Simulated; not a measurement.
# GeH₂ (singlet): PBE, r2SCAN, B97M-V, PBE0, B3LYP over a scan of the distance Ge1–H3, cc-pVTZ

How well do these functionals follow the top wave-function level for GeH₂ (singlet) over a scan of the distance Ge1–H3?

Method: cc-pVTZ, all electrons in the functionals; program: unnamed code, Gaussian basis.

The runs, in order: PBE, r2SCAN, B97M-V, PBE0, B3LYP, at 1.421 Å; 1.594 Å; 1.750 Å; 2.214 Å; 2.917 Å; 4.410 Å.

## 1. The system

The geometry derives from a PBE0/def2-TZVP stationary point (not a proven minimum). One bond is set to the value named and the two fragments are kept rigid. No spin-orbit coupling is included. The filled d shell of Ge may be among the frozen orbitals whatever the setting's name suggests; the logs give the count.

3 atoms, charge 0, spin multiplicity 1.

Atoms are counted from 1 here; the program's logs count them from 0.

Bond lengths: Ge1–H2 1.594 Å, Ge1–H3 1.594 Å. Angles: H2–Ge1–H3 90.6°.

Coordinates:

```mol
GeH2
  3D, bonds by distance, orders not assigned

  3  2  0  0  0  0  0  0  0  0999 V2000
    0.0000   -0.0303    0.0000 Ge  0  0
    0.0000    1.0906   -1.1335 H   0  0
    0.0000    1.0906    1.1335 H   0  0
  1  2  8  0
  1  3  8  0
M  END
```

No dispersion term is added; B97M-V holds VV10 nonlocal correlation. B3LYP takes the VWN-RPA correlation.

The geometry shown and the zero of energy belong to the point 1.594 Å. The yardstick, FCI, and other wave-function levels (R restricted, U unrestricted, valence and pair active spaces) come from earlier runs.

## 2. PBE, 1.421 Å

The input, in.yaml:

```yaml
crystal:
  periodic: [false, false, false]
  atoms:
    - {symbol: Ge, position_ang: [0.000000, -0.028622, 0.001662]}
    - {symbol: H, position_ang: [0.000000, 1.092228, -1.131826]}
    - {symbol: H, position_ang: [0.000000, 0.970522, 1.012083]}
basis:
  gaussian: {orbitals: cc-pVTZ}
magnetization: {spin_polarized: true, initial_magnetization: 0}
hamiltonian: {xc: {name: PBE}}
output: {orbitals: {seedname: orbitals}}
```

Run with:

```bash
dft run in.yaml --threads 1 --pin off --events-out ev --progress --plain --max-ram 2513MiB --backend cpu
```

The log of the run, shortened:

```text
Functional definition: PBE
  name "PBE"
  cite "Perdew, Burke & Ernzerhof, Phys. Rev. Lett. 77, 3865 (1996) doi:10.1103/PhysRevLett.77.3865"
  parent pbe
[...]
477 factors; their error is unknown
[...]
mean field -56541.16470330 eV, -2077.8494778683 hartree, gradient 2.2e-5 eV, S^2 0.000000; 1 other end points of the search recorded, 0 dependent functions left out
reference -56541.16473261 eV, -2077.8494789453 hartree; 17, 17 occupied and 54, 54 virtual orbitals, 477 factors
Total energy: -56541.16473261 eV, -2077.8494789453 hartree
```

Run time: 2.1 s. Hardware: 1 thread of AMD EPYC 7R13, shared host.

From the report: ⟨S²⟩ of the determinant 0.000 (pure singlet: 0.00).

## 3. PBE, 1.594 Å

The input, in.yaml:

```yaml
crystal:
  periodic: [false, false, false]
  atoms:
    - {symbol: Ge, position_ang: [0.000000, -0.030265, 0.000000]}
    - {symbol: H, position_ang: [0.000000, 1.090584, -1.133489]}
    - {symbol: H, position_ang: [0.000000, 1.090579, 1.133493]}
basis:
  gaussian: {orbitals: cc-pVTZ}
magnetization: {spin_polarized: true, initial_magnetization: 0}
hamiltonian: {xc: {name: PBE}}
output: {orbitals: {seedname: orbitals}}
```

The command is unchanged.

The log of the run, shortened:

```text
Functional definition: PBE
  name "PBE"
  cite "Perdew, Burke & Ernzerhof, Phys. Rev. Lett. 77, 3865 (1996) doi:10.1103/PhysRevLett.77.3865"
  parent pbe
[...]
477 factors; their error is unknown
[...]
mean field -56541.45513688 eV, -2077.8601511056 hartree, gradient 3.7e-5 eV, S^2 0.000000; 1 other end points of the search recorded, 0 dependent functions left out
reference -56541.45516607 eV, -2077.8601521781 hartree; 17, 17 occupied and 54, 54 virtual orbitals, 477 factors
Total energy: -56541.45516607 eV, -2077.8601521781 hartree
```

It took 2.2 s on 1 thread of AMD EPYC 7R13, shared host.

From the report: ⟨S²⟩ of the determinant 0.000 (pure singlet: 0.00).

## 4. PBE, 1.750 Å

The input, in.yaml:

```yaml
crystal:
  periodic: [false, false, false]
  atoms:
    - {symbol: Ge, position_ang: [0.000000, -0.031746, -0.001497]}
    - {symbol: H, position_ang: [0.000000, 1.089104, -1.134985]}
    - {symbol: H, position_ang: [0.000000, 1.198728, 1.242864]}
basis:
  gaussian: {orbitals: cc-pVTZ}
magnetization: {spin_polarized: true, initial_magnetization: 0}
hamiltonian: {xc: {name: PBE}}
output: {orbitals: {seedname: orbitals}}
```

Launched as before.

The log of the run, shortened:

```text
Functional definition: PBE
  name "PBE"
  cite "Perdew, Burke & Ernzerhof, Phys. Rev. Lett. 77, 3865 (1996) doi:10.1103/PhysRevLett.77.3865"
  parent pbe
[...]
477 factors; their error is unknown
[...]
mean field -56541.35464521 eV, -2077.8564581047 hartree, gradient 4.5e-5 eV, S^2 0.000000; 1 other end points of the search recorded, 0 dependent functions left out
reference -56541.35467454 eV, -2077.8564591827 hartree; 17, 17 occupied and 54, 54 virtual orbitals, 477 factors
Total energy: -56541.35467454 eV, -2077.8564591827 hartree
```

It took 2.2 s on 1 thread of AMD EPYC 7R13, shared host.

From the report: ⟨S²⟩ of the determinant 0.000 (pure singlet: 0.00).

From 1.594 Å: +9.7 kJ/mol.

## 5. PBE, 2.214 Å

The input, in.yaml:

```yaml
crystal:
  periodic: [false, false, false]
  atoms:
    - {symbol: Ge, position_ang: [0.000000, -0.036150, -0.005951]}
    - {symbol: H, position_ang: [0.000000, 1.084700, -1.139439]}
    - {symbol: H, position_ang: [0.000000, 1.520575, 1.568343]}
basis:
  gaussian: {orbitals: cc-pVTZ}
magnetization: {spin_polarized: true, initial_magnetization: 0}
hamiltonian: {xc: {name: PBE}}
output: {orbitals: {seedname: orbitals}}
```

The command is unchanged.

The log of the run, shortened:

```text
Functional definition: PBE
  name "PBE"
  cite "Perdew, Burke & Ernzerhof, Phys. Rev. Lett. 77, 3865 (1996) doi:10.1103/PhysRevLett.77.3865"
  parent pbe
[...]
477 factors; their error is unknown
[...]
mean field -56540.38931686 eV, -2077.8209829424 hartree, gradient 1.6e-5 eV, S^2 0.000000; 4 other end points of the search recorded, 0 dependent functions left out
reference -56540.38934667 eV, -2077.8209840376 hartree; 17, 17 occupied and 54, 54 virtual orbitals, 477 factors
Total energy: -56540.38934667 eV, -2077.8209840376 hartree
```

It took 2.5 s on 1 thread of AMD EPYC 7R13, shared host.

From the report: ⟨S²⟩ of the determinant 0.000 (pure singlet: 0.00).

From 1.594 Å: +102.8 kJ/mol.

## 6. PBE, 2.917 Å

The input, in.yaml:

```yaml
crystal:
  periodic: [false, false, false]
  atoms:
    - {symbol: Ge, position_ang: [0.000000, -0.042824, -0.012700]}
    - {symbol: H, position_ang: [0.000000, 1.078026, -1.146188]}
    - {symbol: H, position_ang: [0.000000, 2.008200, 2.061472]}
basis:
  gaussian: {orbitals: cc-pVTZ}
magnetization: {spin_polarized: true, initial_magnetization: 0}
hamiltonian: {xc: {name: PBE}}
output: {orbitals: {seedname: orbitals}}
```

Launched as before.

The log of the run, shortened:

```text
Functional definition: PBE
  name "PBE"
  cite "Perdew, Burke & Ernzerhof, Phys. Rev. Lett. 77, 3865 (1996) doi:10.1103/PhysRevLett.77.3865"
  parent pbe
[...]
477 factors; their error is unknown
[...]
mean field -56538.95763110 eV, -2077.7683694609 hartree, gradient 8.9e-6 eV, S^2 0.272229; 7 other end points of the search recorded, 0 dependent functions left out
reference -56538.95766232 eV, -2077.7683706085 hartree; 17, 17 occupied and 54, 54 virtual orbitals, 477 factors
Total energy: -56538.95766232 eV, -2077.7683706085 hartree
```

Wall time 6 s (1 thread of AMD EPYC 7R13, shared host).

From the report: ⟨S²⟩ of the determinant 0.272 (pure singlet: 0.00).

From 1.594 Å: +241.0 kJ/mol.

## 7. PBE, 4.410 Å

The input, in.yaml:

```yaml
crystal:
  periodic: [false, false, false]
  atoms:
    - {symbol: Ge, position_ang: [0.000000, -0.056997, -0.027033]}
    - {symbol: H, position_ang: [0.000000, 1.063853, -1.160521]}
    - {symbol: H, position_ang: [0.000000, 3.043797, 3.108756]}
basis:
  gaussian: {orbitals: cc-pVTZ}
magnetization: {spin_polarized: true, initial_magnetization: 0}
hamiltonian: {xc: {name: PBE}}
output: {orbitals: {seedname: orbitals}}
```

Same command.

The log of the run, shortened:

```text
Functional definition: PBE
  name "PBE"
  cite "Perdew, Burke & Ernzerhof, Phys. Rev. Lett. 77, 3865 (1996) doi:10.1103/PhysRevLett.77.3865"
  parent pbe
[...]
477 factors; their error is unknown
[...]
mean field -56538.38062071 eV, -2077.7471647203 hartree, gradient 2.2e-6 eV, S^2 0.992536; 8 other end points of the search recorded, 0 dependent functions left out
reference -56538.38065711 eV, -2077.7471660579 hartree; 17, 17 occupied and 54, 54 virtual orbitals, 477 factors
Total energy: -56538.38065711 eV, -2077.7471660579 hartree
```

Wall time 9.5 s (1 thread of AMD EPYC 7R13, shared host).

From the report: ⟨S²⟩ of the determinant 0.993 (pure singlet: 0.00). The determinant is far from a pure spin state, so its energy mixes those of several spin states (harmless only where they are near-degenerate, as at dissociation).

From 1.594 Å: +296.6 kJ/mol.

## 8. r2SCAN, 1.421 Å

The input, in.yaml:

```yaml
crystal:
  periodic: [false, false, false]
  atoms:
    - {symbol: Ge, position_ang: [0.000000, -0.028622, 0.001662]}
    - {symbol: H, position_ang: [0.000000, 1.092228, -1.131826]}
    - {symbol: H, position_ang: [0.000000, 0.970522, 1.012083]}
basis:
  gaussian: {orbitals: cc-pVTZ}
magnetization: {spin_polarized: true, initial_magnetization: 0}
hamiltonian: {xc: {name: r2SCAN}}
```

The command is unchanged.

The log of the run, shortened:

```text
Functional definition: r2SCAN
  name "r2SCAN"
  cite "Furness, Kaplan, Ning, Perdew & Sun, J. Phys. Chem. Lett. 11, 8208 (2020) doi:10.1021/acs.jpclett.0c02405"
  cite "Furness, Kaplan, Ning, Perdew & Sun, J. Phys. Chem. Lett. 11, 9248 (2020) doi:10.1021/acs.jpclett.0c03077"
  parent r2scan
[...]
477 factors; their error is unknown
[...]
mean field -56549.49909930 eV, -2078.1557612721 hartree, gradient 7.5e-6 eV, S^2 0.000000; 1 other end points of the search recorded, 0 dependent functions left out
reference -56549.49911033 eV, -2078.1557616776 hartree; 17, 17 occupied and 54, 54 virtual orbitals, 477 factors
Total energy: -56549.49911033 eV, -2078.1557616776 hartree
```

Run time: 8.6 s. Hardware: 1 thread of AMD EPYC 7R13, shared host.

From the report: ⟨S²⟩ of the determinant 0.000 (pure singlet: 0.00).

## 9. r2SCAN, 1.594 Å

The input, in.yaml:

```yaml
crystal:
  periodic: [false, false, false]
  atoms:
    - {symbol: Ge, position_ang: [0.000000, -0.030265, 0.000000]}
    - {symbol: H, position_ang: [0.000000, 1.090584, -1.133489]}
    - {symbol: H, position_ang: [0.000000, 1.090579, 1.133493]}
basis:
  gaussian: {orbitals: cc-pVTZ}
magnetization: {spin_polarized: true, initial_magnetization: 0}
hamiltonian: {xc: {name: r2SCAN}}
```

The command is unchanged.

The log of the run, shortened:

```text
Functional definition: r2SCAN
  name "r2SCAN"
  cite "Furness, Kaplan, Ning, Perdew & Sun, J. Phys. Chem. Lett. 11, 8208 (2020) doi:10.1021/acs.jpclett.0c02405"
  cite "Furness, Kaplan, Ning, Perdew & Sun, J. Phys. Chem. Lett. 11, 9248 (2020) doi:10.1021/acs.jpclett.0c03077"
  parent r2scan
[...]
477 factors; their error is unknown
[...]
mean field -56549.74506627 eV, -2078.1648003915 hartree, gradient 1.3e-5 eV, S^2 0.000000; 1 other end points of the search recorded, 0 dependent functions left out
reference -56549.74507737 eV, -2078.1648007994 hartree; 17, 17 occupied and 54, 54 virtual orbitals, 477 factors
Total energy: -56549.74507737 eV, -2078.1648007994 hartree
```

Run time: 8.5 s. Hardware: 1 thread of AMD EPYC 7R13, shared host.

From the report: ⟨S²⟩ of the determinant 0.000 (pure singlet: 0.00).

## 10. r2SCAN, 1.750 Å

The input, in.yaml:

```yaml
crystal:
  periodic: [false, false, false]
  atoms:
    - {symbol: Ge, position_ang: [0.000000, -0.031746, -0.001497]}
    - {symbol: H, position_ang: [0.000000, 1.089104, -1.134985]}
    - {symbol: H, position_ang: [0.000000, 1.198728, 1.242864]}
basis:
  gaussian: {orbitals: cc-pVTZ}
magnetization: {spin_polarized: true, initial_magnetization: 0}
hamiltonian: {xc: {name: r2SCAN}}
output: {forces: true}
```

The command is unchanged.

The log of the run, shortened:

```text
Functional definition: r2SCAN
  name "r2SCAN"
  cite "Furness, Kaplan, Ning, Perdew & Sun, J. Phys. Chem. Lett. 11, 8208 (2020) doi:10.1021/acs.jpclett.0c02405"
  cite "Furness, Kaplan, Ning, Perdew & Sun, J. Phys. Chem. Lett. 11, 9248 (2020) doi:10.1021/acs.jpclett.0c03077"
  parent r2scan
[...]
477 factors; their error is unknown
[...]
reference -56549.60555491 eV, -2078.1596734435 hartree; 17, 17 occupied and 54, 54 virtual orbitals, 477 factors
Total energy: -56549.60555491 eV, -2078.1596734435 hartree
Atom 0 at     0.000000    -0.031746    -0.001497 Å, force     0.000000     1.068370     1.058935 eV/Å
Atom 1 at     0.000000     1.089104    -1.134985 Å, force     0.000000    -0.007858     0.070782 eV/Å
Atom 2 at     0.000000     1.198728     1.242864 Å, force    -0.000000    -1.060512    -1.129718 eV/Å
Dipole moment:    -0.000000    -0.078195    -0.066306 e Å
```

Run time: 8.6 s. Hardware: 1 thread of AMD EPYC 7R13, shared host.

From the report: ⟨S²⟩ of the determinant 0.000 (pure singlet: 0.00).

From 1.594 Å: +13.5 kJ/mol.

## 11. r2SCAN, 2.214 Å

The input, in.yaml:

```yaml
crystal:
  periodic: [false, false, false]
  atoms:
    - {symbol: Ge, position_ang: [0.000000, -0.036150, -0.005951]}
    - {symbol: H, position_ang: [0.000000, 1.084700, -1.139439]}
    - {symbol: H, position_ang: [0.000000, 1.520575, 1.568343]}
basis:
  gaussian: {orbitals: cc-pVTZ}
magnetization: {spin_polarized: true, initial_magnetization: 0}
hamiltonian: {xc: {name: r2SCAN}}
output: {forces: true}
```

Same command.

The log of the run, shortened:

```text
Functional definition: r2SCAN
  name "r2SCAN"
  cite "Furness, Kaplan, Ning, Perdew & Sun, J. Phys. Chem. Lett. 11, 8208 (2020) doi:10.1021/acs.jpclett.0c02405"
  cite "Furness, Kaplan, Ning, Perdew & Sun, J. Phys. Chem. Lett. 11, 9248 (2020) doi:10.1021/acs.jpclett.0c03077"
  parent r2scan
[...]
477 factors; their error is unknown
[...]
reference -56548.54115604 eV, -2078.1205575067 hartree; 17, 17 occupied and 54, 54 virtual orbitals, 477 factors
Total energy: -56548.54115604 eV, -2078.1205575067 hartree
Atom 0 at     0.000000    -0.036150    -0.005951 Å, force     0.000000     1.715142     1.769064 eV/Å
Atom 1 at     0.000000     1.084700    -1.139439 Å, force     0.000000     0.032568     0.078870 eV/Å
Atom 2 at     0.000000     1.520575     1.568343 Å, force    -0.000000    -1.747710    -1.847934 eV/Å
Dipole moment:    -0.000000    -0.254638    -0.258629 e Å
```

It took 4.9 s on 1 thread of AMD EPYC 7R13, shared host.

From the report: ⟨S²⟩ of the determinant 0.000 (pure singlet: 0.00).

From 1.594 Å: +116.2 kJ/mol.

## 12. r2SCAN, 2.917 Å

The input, in.yaml:

```yaml
crystal:
  periodic: [false, false, false]
  atoms:
    - {symbol: Ge, position_ang: [0.000000, -0.042824, -0.012700]}
    - {symbol: H, position_ang: [0.000000, 1.078026, -1.146188]}
    - {symbol: H, position_ang: [0.000000, 2.008200, 2.061472]}
basis:
  gaussian: {orbitals: cc-pVTZ}
magnetization: {spin_polarized: true, initial_magnetization: 0}
hamiltonian: {xc: {name: r2SCAN}}
```

Launched as before.

The log of the run, shortened:

```text
Functional definition: r2SCAN
  name "r2SCAN"
  cite "Furness, Kaplan, Ning, Perdew & Sun, J. Phys. Chem. Lett. 11, 8208 (2020) doi:10.1021/acs.jpclett.0c02405"
  cite "Furness, Kaplan, Ning, Perdew & Sun, J. Phys. Chem. Lett. 11, 9248 (2020) doi:10.1021/acs.jpclett.0c03077"
  parent r2scan
[...]
477 factors; their error is unknown
[...]
mean field -56547.21831604 eV, -2078.0719440334 hartree, gradient 9.0e-6 eV, S^2 0.594233; 8 other end points of the search recorded, 0 dependent functions left out
reference -56547.21832881 eV, -2078.0719445027 hartree; 17, 17 occupied and 54, 54 virtual orbitals, 477 factors
Total energy: -56547.21832881 eV, -2078.0719445027 hartree
```

Run time: 16 s. Hardware: 1 thread of AMD EPYC 7R13, shared host.

From the report: ⟨S²⟩ of the determinant 0.594 (pure singlet: 0.00). The determinant is far from a pure spin state, so its energy mixes those of several spin states (harmless only where they are near-degenerate, as at dissociation).

From 1.594 Å: +243.8 kJ/mol.

## 13. r2SCAN, 4.410 Å

The input, in.yaml:

```yaml
crystal:
  periodic: [false, false, false]
  atoms:
    - {symbol: Ge, position_ang: [0.000000, -0.056997, -0.027033]}
    - {symbol: H, position_ang: [0.000000, 1.063853, -1.160521]}
    - {symbol: H, position_ang: [0.000000, 3.043797, 3.108756]}
basis:
  gaussian: {orbitals: cc-pVTZ}
magnetization: {spin_polarized: true, initial_magnetization: 0}
hamiltonian: {xc: {name: r2SCAN}}
output: {forces: true}
```

The command is unchanged.

The log of the run:

```text
Functional definition: r2SCAN
  name "r2SCAN"
  cite "Furness, Kaplan, Ning, Perdew & Sun, J. Phys. Chem. Lett. 11, 8208 (2020) doi:10.1021/acs.jpclett.0c02405"
  cite "Furness, Kaplan, Ning, Perdew & Sun, J. Phys. Chem. Lett. 11, 9248 (2020) doi:10.1021/acs.jpclett.0c03077"
  parent r2scan
  parameter k0 = 0.174
  parameter k1 = 0.065
  parameter a1 = 4.9479
  exchange = r2scan_x(k0 = k0, k1 = k1, a1 = a1)
  correlation = r2scan_c
477 factors; their error is unknown
mean field evaluation 1: about -56540.0336 eV, gradient 1.7e1 eV
mean field evaluation 2: about -56529.4733 eV, gradient 3.1e1 eV
mean field evaluation 4: about -56541.1058 eV, gradient 1.2e1 eV
mean field evaluation 8: about -56541.9269 eV, gradient 1.1e1 eV
mean field evaluation 16: about -56545.4724 eV, gradient 1.5e-3 eV
mean field evaluation 32: about -56546.6698 eV, gradient 4.7e-5 eV
mean field evaluation 64: about -56546.6698 eV, gradient 5.6e-5 eV
mean field evaluation 96: about -56546.6555 eV, gradient 7.2e-2 eV
mean field -56546.66978015 eV, -2078.0517857112 hartree, gradient 1.6e-8 eV, S^2 0.977976; 11 other end points of the search recorded, 0 dependent functions left out
the calculation of the forces begins
reference -56546.66979511 eV, -2078.0517862609 hartree; 17, 17 occupied and 54, 54 virtual orbitals, 477 factors
Total energy: -56546.66979511 eV, -2078.0517862609 hartree
Atom 0 at     0.000000    -0.056997    -0.027033 Å, force     0.000000     0.042700     0.061704 eV/Å
Atom 1 at     0.000000     1.063853    -1.160521 Å, force     0.000000     0.010497    -0.006374 eV/Å
Atom 2 at     0.000000     3.043797     3.108756 Å, force     0.000000    -0.053197    -0.055330 eV/Å
Dipole moment:     0.000000    -0.069547    -0.057576 e Å
```

Wall time 26 s (1 thread of AMD EPYC 7R13, shared host).

From the report: ⟨S²⟩ of the determinant 0.978 (pure singlet: 0.00). The determinant is far from a pure spin state, so its energy mixes those of several spin states (harmless only where they are near-degenerate, as at dissociation).

From 1.594 Å: +296.7 kJ/mol.

## 14. B97M-V, 1.421 Å

The input, in.yaml:

```yaml
crystal:
  periodic: [false, false, false]
  atoms:
    - {symbol: Ge, position_ang: [0.000000, -0.028622, 0.001662]}
    - {symbol: H, position_ang: [0.000000, 1.092228, -1.131826]}
    - {symbol: H, position_ang: [0.000000, 0.970522, 1.012083]}
basis:
  gaussian: {orbitals: cc-pVTZ}
magnetization: {spin_polarized: true, initial_magnetization: 0}
hamiltonian: {xc: {name: B97M-V}}
```

The command is unchanged.

The log of the run, shortened:

```text
Functional definition: B97M-V
  name "B97M-V"
  cite "Mardirossian & Head-Gordon, J. Chem. Phys. 142, 074111 (2015) doi:10.1063/1.4907719"
  cite "Becke, J. Chem. Phys. 107, 8554 (1997) doi:10.1063/1.475007"
  cite "Vydrov & Van Voorhis, J. Chem. Phys. 133, 244103 (2010) doi:10.1063/1.3521275"
  # Of w^i u^j: cxij and so on, Table III.
[...]
  gx(w, u) = cx00 + cx01*u + cx02*u^2 + (cx10 + cx11*u)*w
[...]
  gos(w, u) = cos00 + cos01*u + cos03*u^3 + cos10*w + cos32*w^3*u^2
[...]
      + integral(e_c_pw_mod_opposite_spin*gos(b97_w_opposite, b97_u_opposite)) + vv10(b, c)
477 factors; their error is unknown
[...]
mean field -56539.34824832 eV, -2077.7827243791 hartree, gradient 2.8e-5 eV, S^2 0.000000; 1 other end points of the search recorded, 0 dependent functions left out
reference -56539.34829176 eV, -2077.7827259754 hartree; 17, 17 occupied and 54, 54 virtual orbitals, 477 factors
Total energy: -56539.34829176 eV, -2077.7827259754 hartree
```

Run time: 7 s. Hardware: 1 thread of AMD EPYC 7R13, shared host.

From the report: ⟨S²⟩ of the determinant 0.000 (pure singlet: 0.00).

## 15. B97M-V, 1.594 Å

The input, in.yaml:

```yaml
crystal:
  periodic: [false, false, false]
  atoms:
    - {symbol: Ge, position_ang: [0.000000, -0.030265, 0.000000]}
    - {symbol: H, position_ang: [0.000000, 1.090584, -1.133489]}
    - {symbol: H, position_ang: [0.000000, 1.090579, 1.133493]}
basis:
  gaussian: {orbitals: cc-pVTZ}
magnetization: {spin_polarized: true, initial_magnetization: 0}
hamiltonian: {xc: {name: B97M-V}}
```

Same command.

The log of the run, shortened:

```text
Functional definition: B97M-V
  name "B97M-V"
  cite "Mardirossian & Head-Gordon, J. Chem. Phys. 142, 074111 (2015) doi:10.1063/1.4907719"
  cite "Becke, J. Chem. Phys. 107, 8554 (1997) doi:10.1063/1.475007"
  cite "Vydrov & Van Voorhis, J. Chem. Phys. 133, 244103 (2010) doi:10.1063/1.3521275"
  # Of w^i u^j: cxij and so on, Table III.
[...]
  gx(w, u) = cx00 + cx01*u + cx02*u^2 + (cx10 + cx11*u)*w
[...]
  gos(w, u) = cos00 + cos01*u + cos03*u^3 + cos10*w + cos32*w^3*u^2
[...]
      + integral(e_c_pw_mod_opposite_spin*gos(b97_w_opposite, b97_u_opposite)) + vv10(b, c)
477 factors; their error is unknown
[...]
mean field -56539.60575634 eV, -2077.7921876241 hartree, gradient 3.6e-5 eV, S^2 0.000000; 1 other end points of the search recorded, 0 dependent functions left out
reference -56539.60579993 eV, -2077.7921892262 hartree; 17, 17 occupied and 54, 54 virtual orbitals, 477 factors
Total energy: -56539.60579993 eV, -2077.7921892262 hartree
```

It took 7 s on 1 thread of AMD EPYC 7R13, shared host.

From the report: ⟨S²⟩ of the determinant 0.000 (pure singlet: 0.00).

[end of part 1 of 3]
